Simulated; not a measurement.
# GaC3 (Pm-3m): single point from a Python script

The task is a single point, for GaC3 (Pm-3m).

All numbers are computed with an electronic-structure code through its Python package. Level of theory: DFT r2SCAN, plane waves, norm-conserving potentials.

### Step 1. Starting point

The structure is cubic, space group Pm-3m (No. 221). The conventional cell has a = 3.319 Å, b = 3.319 Å, c = 3.319 Å, α = 90.00°, β = 90.00°, γ = 90.00°. Around Ga (site symmetry m-3m) lie 12 C at 2.35 Å. C (site symmetry 4/mmm) has 4 Ga at 2.35 Å and 8 C at 2.35 Å as nearest neighbours.

No structure file is read: the coordinates are typed or built in the script.

### Step 2. The code

scf_gac3.py reads:

```python
# -*- coding: utf-8 -*-
"""Ground state of GaC3 at the given structure."""

import sys
import warnings

import dft as az
import matplotlib.pyplot as plt
import numpy as np

warnings.simplefilter("ignore", az.DeckWarning)

system = (
    az.Lattice.from_parameters(3.318948, 3.318948, 3.318948, alpha=90.0, beta=90.0, gamma=90.0)
    .atom("Ga", (0.0, 0.0, 0.0))
    .atom("C", (0.0, 0.5, 0.5))
    .atom("C", (0.5, 0.0, 0.5))
    .atom("C", (0.5, 0.5, 0.0))
)

# settings of the run
job = (
    system.calculation()
    .functional("r2scan")
    .pseudopotentials("nc")
    .kpoints(6, shift=0.5)
    .occupations("fermi_dirac", width=0.1)
    .mixing("msr1", ndim=4, beta=0.4)
    .eigensolver("auto", full_accuracy=True)
    .scf(max_iterations=150, self_checks="high")
    .compute(density_of_states={"method": "smearing", "broadening_width": 0.2})
    .xc_energy_on_converged_density(["lda", "revpbe", "pbe"])
)
try:
    outcome = job.run(threads=1, pin="off")
except az.NonConvergedError as error:
    sys.exit(f"no convergence: {error}")
except az.RefusalError as error:
    sys.exit(f"input refused: {error}")
rep = outcome.report

n_atoms = len(rep["lattice"]["sites"])
print("F =", round(rep["free_energy_ev"], 4), "eV for", n_atoms, "atoms")
print("E(sigma -> 0) =", round(rep["energy_sigma0_ev"], 4), "eV, TS =", round(rep["entropy_ts_ev"], 5), "eV")
print("closed by", rep["closed_by"], "after", rep["n_iterations"], "iterations")

for entry in rep.get("xc_energy_on_converged_density", []):
    print(entry["functional"], {k: round(v, 3) for k, v in entry.items() if isinstance(v, float)})

dos = outcome.density_of_states()
energy = np.asarray(dos.energies_ev) - dos.fermi_ev
fig, ax = plt.subplots(figsize=(5, 3.2))
for spin, channel in enumerate(dos.channels):
    ax.plot(energy, (-1) ** spin * np.asarray(channel.g_bin_mean_per_ev), lw=1)
ax.axvline(0, color="k", ls=":")
ax.set(xlim=(-8, 8), xlabel="E - E_F (eV)", ylabel="states/eV", title="GaC3")
fig.tight_layout()
fig.savefig("dos.png", dpi=100)
print("states below E_F:", round(float(np.interp(0.0, energy, dos.spin_summed_integrated)), 3))
```

### Step 3. Running it

Run with:

```console
python scf_gac3.py
```

Standard output:

```text
F = -2433.3472 eV for 4 atoms
E(sigma -> 0) = -2433.3114 eV, TS = 0.07149 eV
closed by deck_thresholds after 8 iterations
lda {'e_xc_with_core_ev': -561.797}
revpbe {'e_xc_with_core_ev': -572.122}
pbe {'e_xc_with_core_ev': -570.879}
states below E_F: 24.96
```

It took 7.5 s on 1 thread, shared host.

Lines on the test bed's own set-up are left out of the output.

A comment line of the script is reworded here; the code is as run.

### Step 4. Size and end state of the run

From the engine's report, whether the script printed it or not:

```tsv
item	value
SCF cycles in all	8
k-points solved	10
plane waves	3695
bands	17
valence electrons	25
free energy (eV)	-2433.34717
Fermi level (eV)	12.040
```

### Step 5. The same input on the command line

Run from a file, the same calculation prints its log.

input.yaml reads:

```yaml
crystal:
  lattice: { a: 3.318948, b: 3.318948, c: 3.318948, alpha: 90.0, beta: 90.0, gamma: 90.0 }
  atoms:
    - { symbol: Ga, position: [0.0, 0.0, 0.0] }
    - { symbol: C, position: [0.0, 0.5, 0.5] }
    - { symbol: C, position: [0.5, 0.0, 0.5] }
    - { symbol: C, position: [0.5, 0.5, 0.0] }
kpoints:
  mp_grid: { grid: [6, 6, 6], shift: [0.5, 0.5, 0.5] }
hamiltonian:
  xc: r2scan
  pseudopotentials: { kind: nc }
scf:
  max_iter: 150
  self_checks: high
  mixing: { algorithm: msr1, beta: 0.4, ndim: 4 }
  occupations: { method: fermi_dirac, width: 0.1 }
  eigensolver: { kind: auto, full_accuracy: true }
output:
  dos: { method: { smearing: { sigma: 0.2 } } }
  xc_energy_on_converged_density: [lda, revpbe, pbe]
```

Run with:

```console
dft run input.yaml --threads 1 --pin off --max-ram 3072MiB --backend cpu --events-out ev --progress --plain --runs-dir out
```

Standard output:

```text
Warning: <dir> its header states that it serves PBE and r²SCAN, with no exact exchange and no nonlocal correlation (`serves`), and output.xc_energy_on_converged_density lists lda and revpbe: such an energy is of a file that was made and tested for others. Choose a file that serves it under hamiltonian.pseudopotentials (kind, source, accuracy or paw)
Warning: RAYON_NUM_THREADS=1 ignored (pool sized by the plan → 1); use --threads N
Engine: dft, x86_64-unknown-linux-gnu
Pseudopotentials: kind: nc
Pseudopotential: Ga, nc, valence charge 13, recommended cutoff 1230 eV (normal), Ga.nc.paw
Pseudopotential: C, nc, valence charge 4, recommended cutoff 1200 eV (normal), C.nc.paw
Functional definition: r2SCAN
  parameter k0 = 0.174
  parameter k1 = 0.065
  parameter a1 = 4.9479
  exchange = r2scan_x(k0 = k0, k1 = k1, a1 = a1)
  correlation = r2scan_c
Crystal: 4 atoms, lattice volume = 36.560 Å³
Basis set: ecut = 1230 eV, 3695 PW (Γ)
Bands: 17, of which v1, the nominal top of the filled ones, is band 13 counted from 1 (12 counted from 0)
Symmetry: 48 space group operations
Space group: Pm-3m (ITA 221), of the structure as read, at distance tolerance 3.3e-5 Å
k-points: 10 of 216
Non-local potential: Ga, projectors of the file, l = 0: 3, l = 1: 3, l = 2: 2, l = 3: 1
Non-local potential: C, projectors of the file, l = 0: 2, l = 1: 2, l = 2: 2
Initial density: superposition of atomic densities (chi_scale 0.1, normalization cell, long waves kept (reshape's long-wave potential 0.00 eV rms))
Initial wavefunctions: pseudopotential atomic-orbital guess
Functional: x = r2scan, c = r2scan; τ floored in thin density (d = 2e-4 eV/Å³)
Listed functional: x = slater, c = lda
Listed functional: x = revpbe(κ = 1.245, μ = 0.2195149727645171), c = pbe(β = 0.06672455060314922)
Listed functional: x = pbe(κ = 0.804, μ = 0.2195149727645171), c = pbe(β = 0.06672455060314922)
SCF iter   1: F=—  HF=-2433.218650 eV  |F-HF|=—  |Δ(HF+E_count)|=         —  Δρ=4.18e-2  dr2=2.57e-1  dr2_τ=6.30e-1  ethr=1.00e-12  ⟨swp⟩=26.1  Hψ=3386  notcnv=0
preconditioner: auto → none  [insulator: Δε(μ)=0.241 eV  Ē_g=13.150 eV  σ=0.100 eV  W_gap=0.53  n_scr=6 (ndim 4)  ℏωp=30.7 eV  f_vac=0.000  D(μ)=1.71/eV (n_scr^D=18)  ε∞_Penn≈6.5]
SCF iter   2: F=—  HF=-2433.320884 eV  |F-HF|=—  |Δ(HF+E_count)|=   1.02e-1  Δρ=2.36e-2  dr2=9.20e-2  dr2_τ=1.39e-1  ethr=1.00e-12  ⟨swp⟩=13.0  Hψ=1700  notcnv=0
SCF iter   3: F=—  HF=-2433.344281 eV  |F-HF|=—  |Δ(HF+E_count)|=   2.34e-2  Δρ=9.41e-3  dr2=1.72e-2  dr2_τ=1.22e-1  ethr=1.00e-12  ⟨swp⟩=13.4  Hψ=1655  notcnv=0
SCF iter   4: F=—  HF=-2433.347013 eV  |F-HF|=—  |Δ(HF+E_count)|=   2.73e-3  Δρ=1.24e-3  dr2=3.41e-4  dr2_τ=2.11e-3  ethr=1.00e-12  ⟨swp⟩=12.9  Hψ=1455  notcnv=0
SCF iter   5: F=—  HF=-2433.347161 eV  |F-HF|=—  |Δ(HF+E_count)|=   1.48e-4  Δρ=2.71e-4  dr2=2.17e-5  dr2_τ=1.92e-4  ethr=1.00e-12  ⟨swp⟩=11.6  Hψ=1239  notcnv=0
SCF iter   6: F=—  HF=-2433.347167 eV  |F-HF|=—  |Δ(HF+E_count)|=   6.10e-6  Δρ=4.11e-5  dr2=4.28e-7  dr2_τ=5.96e-6  ethr=1.00e-12  ⟨swp⟩=8.2  Hψ=1008  notcnv=0
SCF iter   7: F=—  HF=-2433.347168 eV  |F-HF|=—  |Δ(HF+E_count)|=   6.62e-7  Δρ=1.47e-5  dr2=3.33e-8  dr2_τ=6.24e-7  ethr=1.00e-12  ⟨swp⟩=13.4  Hψ=1434  notcnv=0
SCF iter   8: F=-2433.347168 eV  HF=-2433.347168 eV  |F-HF|=2.59e-9  |Δ(HF+E_count)|=   6.57e-8  Δρ=4.04e-6  dr2=3.00e-9  dr2_τ=8.03e-9  ethr=1.00e-12  ⟨swp⟩=6.1  Hψ=704  notcnv=0
SCF 1 converged in 8 iterations: F = -2433.347168 eV  dr2 = 3.00e-9
SCF converged after 8 iterations
Free energy (F): -2433.347168 eV
Harris-Foulkes:  -2433.347168 eV  (|F-HF|=2.59e-9)
Internal energy: -2433.275674 eV  (E = F + TS)
E sigma→0 (E₀):  -2433.311421 eV
Entropy (-TS):   -0.071495 eV (-17.874 meV/atom)
Fermi energy:    12.040192 eV
--- Per-component energies (eV) ---
  E_band       = 33.455113
  E_kinetic    = 2179.830335
  E_local      = -1545.142191  (includes V_loc(G=0)·N_el)
  E_nonlocal   = -1290.471211
  E_hartree    = 620.496102
  E_xc         = -546.782373
  E_vxc        = -604.955738  (∫ρ·V_xc dr)
  E_vtau       = 53.201438  (kinetic-family band-sum trace: ∫τ·v_τ [+ j·A + Jᵃ·Aᵃ] dr)
  E_ewald      = -1851.206336
  E_smearing   = -0.071495  (= −TS)
  E_closure    = -0.000000  (closes the sum)
  Σ components = -2433.347168   (vs F -2433.347168, Δ=0.00e0)
--- E_xc of listed functionals on the converged density (eV per cell; not total energies) ---
  on the closing iteration's output density plus the core of the run's pseudopotentials (for a meta-GGA, its output tau too, plus the cores' where a run under it adds that), as the run's own E_xc is; on PAW an entry holds the one-centre parts besides; self-consistent for r2scan alone
  E_xc = -561.797329  lda
  E_xc = -572.121699  revpbe
  E_xc = -570.878544  pbe
--- Band table (eV; the first three rows and the last of 10) ---
  k-point 0: bands = ["-5.6239", "-4.1555", "-4.1555", "-3.9838", "-3.9830", "-3.9830", "3.7589", "3.7589", "5.5881", "7.4132", "7.4132", "12.4545", "12.4545", "12.8733", "13.2371", "15.0716", "15.8636"]
  k-point 1: bands = ["-4.9697", "-4.1358", "-4.1122", "-4.0291", "-4.0040", "-3.9800", "1.1664", "4.1798", "6.0162", "7.8103", "9.2582", "10.9574", "11.5611", "13.0428", "13.7610", "15.3505", "15.4081"]
  k-point 2: bands = ["-4.2131", "-4.1146", "-4.1144", "-4.0753", "-3.9781", "-3.4645", "-1.2948", "4.7124", "7.2929", "8.3876", "8.9764", "9.6532", "11.2922", "12.3080", "13.3203", "14.8969", "15.7077"]
  k-point 9: bands = ["-4.2887", "-4.2592", "-4.2592", "-3.9241", "-3.9241", "0.4214", "1.7577", "1.7577", "4.1871", "4.8703", "4.8703", "5.7558", "9.6878", "16.1670", "16.1670", "16.3254", "17.0074"]
```

Wall time 5.2 s (1 thread of an x86-64 CPU, shared host); peak memory 0.39 GiB.

Script and command line differ by 0.000 meV in the energy.

### Step 6. Outcome

| quantity | value |
| --- | --- |
| free energy | -2433.3472 eV (-608.3368 eV/atom) |
| gap on the mesh | none |

**Reading.** Filled and empty levels meet on the mesh: no gap at this level. Such functionals run on norm-conserving files made under PBE, which can move pressures by some GPa. The count of states below the Fermi level is interpolated on the energy grid. The mesh is modest for a metal, so energies can be off by several to tens of meV an atom and pressures by half a GPa or more; differences at equal mesh fare better. This cell is a computed structure, which may not be the phase found in nature. The computed bands are complete only to about 3.4 eV above the Fermi level; beyond that the density of states is undercounted.
